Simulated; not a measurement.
Molecular dynamics of K3Pb2S4O16

Input:

```yaml
accuracy: low
crystal:
  lattice:
    - [-2.738187, -1.580893, 13.734149]
    - [2.738187, -1.580893, 13.734149]
    - [0.0, 3.161786, 13.734149]
  atoms:
    - { symbol: K, position: [0.52263998, 0.33343052, 0.36833602] }
    - { symbol: Pb, position: [0.07590313, -0.012033, -0.01580447] }
    - { symbol: S, position: [0.39069202, 0.21855849, 0.31978376] }
    - { symbol: S, position: [0.16981523, 0.21733603, 0.21538827] }
    - { symbol: O, position: [0.4269074, 0.2440613, 0.36441136] }
    - { symbol: O, position: [0.13349963, 0.26217657, 0.1061201] }
    - { symbol: O, position: [0.68368837, 0.00906121, 0.19174949] }
    - { symbol: O, position: [0.18562105, 0.12115737, 0.57539909] }
    - { symbol: O, position: [0.23240854, 0.52606119, 0.13625565] }
    - { symbol: O, position: [0.90958908, 0.38645941, 0.35958539] }
    - { symbol: O, position: [0.29572134, 0.9040241, 0.40929484] }
    - { symbol: O, position: [0.34588528, 0.34667647, 0.96472984] }
    - { symbol: K, position: [0.90827293, 0.88392098, 0.89359857] }
    - { symbol: K, position: [0.70419635, 0.43542818, 0.68419159] }
    - { symbol: Pb, position: [0.50880799, 0.56554521, 0.41104667] }
    - { symbol: S, position: [0.73856525, 0.86553516, 0.7883772] }
    - { symbol: S, position: [0.74948059, 0.65293069, 0.71435473] }
    - { symbol: O, position: [0.7649343, 0.87877565, 0.85883018] }
    - { symbol: O, position: [0.6972788, 0.53854185, 0.78206942] }
    - { symbol: O, position: [0.00270653, 0.76388844, 0.59497519] }
    - { symbol: O, position: [0.59593671, 0.68784234, 0.0587393] }
    - { symbol: O, position: [0.57206415, 0.17159866, 0.62981417] }
    - { symbol: O, position: [0.46807655, 0.83321356, 0.84991592] }
    - { symbol: O, position: [0.91196982, 0.38788097, 0.86324072] }
    - { symbol: O, position: [0.89346656, 0.84052229, 0.42866466] }
basis:
  ecutwfc: 420.0
kpoints:
  mp_grid: { grid: [2, 2, 2] }
hamiltonian:
  xc: pbe
scf:
  occupations: { method: fermi_dirac, width: 0.05 }
  lower_state_search: "off"
md:
  timestep: 1
  n_steps: 240
  ensemble: nvt_nose_hoover
  temperature: 1560.0
  initial_velocities: maxwell_boltzmann
  seed: 560666
  nose_hoover: { tau: 50.0, chain_length: 1 }
```

Command:

```bash
$ dft run input.yaml --threads 2 --pin off --max-ram 5120MiB --backend cpu --events-out ev --progress --plain --runs-dir out
```

It goes on from the last frame of an earlier run, with new velocities.

Output, in part (step lines):

```
md step     0: t =     0.00 fs  T =  1560.0 K  F+E_penalty+E_count = -41108.17310793 eV  E_kin = 4.839494 eV  conserved = -41103.33361357 eV  (19 SCF iters)
md step     1: t =     1.00 fs  T =  1584.5 K  F+E_penalty+E_count = -41108.24970442 eV  E_kin = 4.915414 eV  conserved = -41103.33428271 eV  (13 SCF iters)
md step     2: t =     2.00 fs  T =  1600.4 K  F+E_penalty+E_count = -41108.29976360 eV  E_kin = 4.964838 eV  conserved = -41103.33485121 eV  (13 SCF iters)
md step     3: t =     3.00 fs  T =  1604.4 K  F+E_penalty+E_count = -41108.31274526 eV  E_kin = 4.977367 eV  conserved = -41103.33513679 eV  (12 SCF iters)
md step     4: t =     4.00 fs  T =  1594.7 K  F+E_penalty+E_count = -41108.28282798 eV  E_kin = 4.947285 eV  conserved = -41103.33502685 eV  (12 SCF iters)
md step     5: t =     5.00 fs  T =  1571.5 K  F+E_penalty+E_count = -41108.21068276 eV  E_kin = 4.875301 eV  conserved = -41103.33450921 eV  (7 SCF iters)
md step     6: t =     6.00 fs  T =  1537.2 K  F+E_penalty+E_count = -41108.10373954 eV  E_kin = 4.768846 eV  conserved = -41103.33364679 eV  (5 SCF iters)
md step     7: t =     7.00 fs  T =  1496.1 K  F+E_penalty+E_count = -41107.97523975 eV  E_kin = 4.641144 eV  conserved = -41103.33254066 eV  (5 SCF iters)
[... lines left out ...]
md step   240: t =   240.00 fs  T =  1572.8 K  F+E_penalty+E_count = -41108.71642672 eV  E_kin = 4.879254 eV  conserved = -41103.33686187 eV  (15 SCF iters)
```

The steps, from the saved trajectory:

| time (fs) | T (K) | potential energy less start (eV) | conserved less start (meV/atom) |
| --- | --- | --- | --- |
| 0.0 | 1560 | 0.000 | 0.00 |
| 8.0 | 1454 | 0.331 | 0.09 |
| 16.0 | 1585 | -0.069 | 0.02 |
| 24.0 | 1674 | -0.337 | -0.07 |
| 32.0 | 1380 | 0.576 | 0.12 |
| 40.0 | 1398 | 0.536 | 0.03 |
| 48.0 | 1390 | 0.600 | 0.06 |
| 56.0 | 1552 | 0.165 | -0.03 |
| 64.0 | 1385 | 0.761 | 0.21 |
| 72.0 | 1784 | -0.385 | -0.07 |
| 80.0 | 1709 | -0.071 | 0.14 |
| 88.0 | 1893 | -0.599 | 0.08 |
| 96.0 | 1904 | -0.649 | -0.05 |
| 104.0 | 1632 | 0.131 | 0.03 |
| 112.0 | 1459 | 0.596 | 0.09 |
| 120.0 | 1445 | 0.583 | 0.06 |
| 128.0 | 1582 | 0.114 | 0.01 |
| 136.0 | 1498 | 0.333 | 0.14 |
| 144.0 | 1712 | -0.382 | -0.08 |
| 152.0 | 1600 | -0.095 | 0.06 |
| 160.0 | 1573 | -0.081 | 0.05 |
| 168.0 | 1695 | -0.534 | 0.01 |
| 176.0 | 1621 | -0.402 | 0.14 |
| 184.0 | 1629 | -0.544 | -0.04 |
| 192.0 | 1396 | 0.071 | 0.00 |
| 200.0 | 1330 | 0.199 | 0.00 |
| 208.0 | 1387 | -0.027 | -0.02 |
| 216.0 | 1420 | -0.156 | -0.09 |
| 224.0 | 1349 | 0.063 | -0.04 |
| 232.0 | 1283 | 0.297 | 0.11 |
| 240.0 | 1573 | -0.543 | -0.13 |

The run went to its last step. The conserved energy stayed within 0.21 meV per atom of its start (net change -0.13 meV per atom), so the integration is sound. A run of 0.24 ps of so small a system gives no equilibrium averages. Limits of this set-up: coarse k mesh, odd electron count without spin, low accuracy level.

Mean squared displacements from the first frame to the last, about the centre of mass: K 0.54 Å², Pb 1.22 Å², S 0.87 Å², O 1.09 Å².

Last frame:

```xyz
25
Lattice="-2.7382 -1.5809 13.7341 2.7382 -1.5809 13.7341 0.0000 3.1618 13.7341" Properties=species:S:1:pos:R:3
K 0.180 -0.128 16.705
Pb 0.545 -0.129 0.065
S 0.533 -0.512 12.769
S -0.528 -0.086 8.508
O 0.549 -0.758 14.164
O -0.762 -0.090 7.069
O -0.827 -0.893 11.957
O 0.841 0.785 12.377
O 1.472 -1.510 12.161
O -1.913 -1.003 22.615
O 1.042 -1.061 22.920
O -0.287 1.742 22.915
K -0.506 -0.243 37.201
K -0.059 -0.092 24.742
Pb -0.787 0.202 20.877
S -0.634 0.026 33.127
S 0.387 -0.359 28.938
O -0.869 -0.053 34.546
O 0.801 -0.425 27.492
O 1.052 0.762 18.737
O -0.938 -1.652 18.977
O -1.983 1.262 18.999
O 1.477 0.427 29.510
O -0.968 0.285 29.254
O 0.421 -1.733 29.646
```

Run time: 25 min on 2 threads of Arm Neoverse V2, on a shared host, peak memory 1.1 GiB.
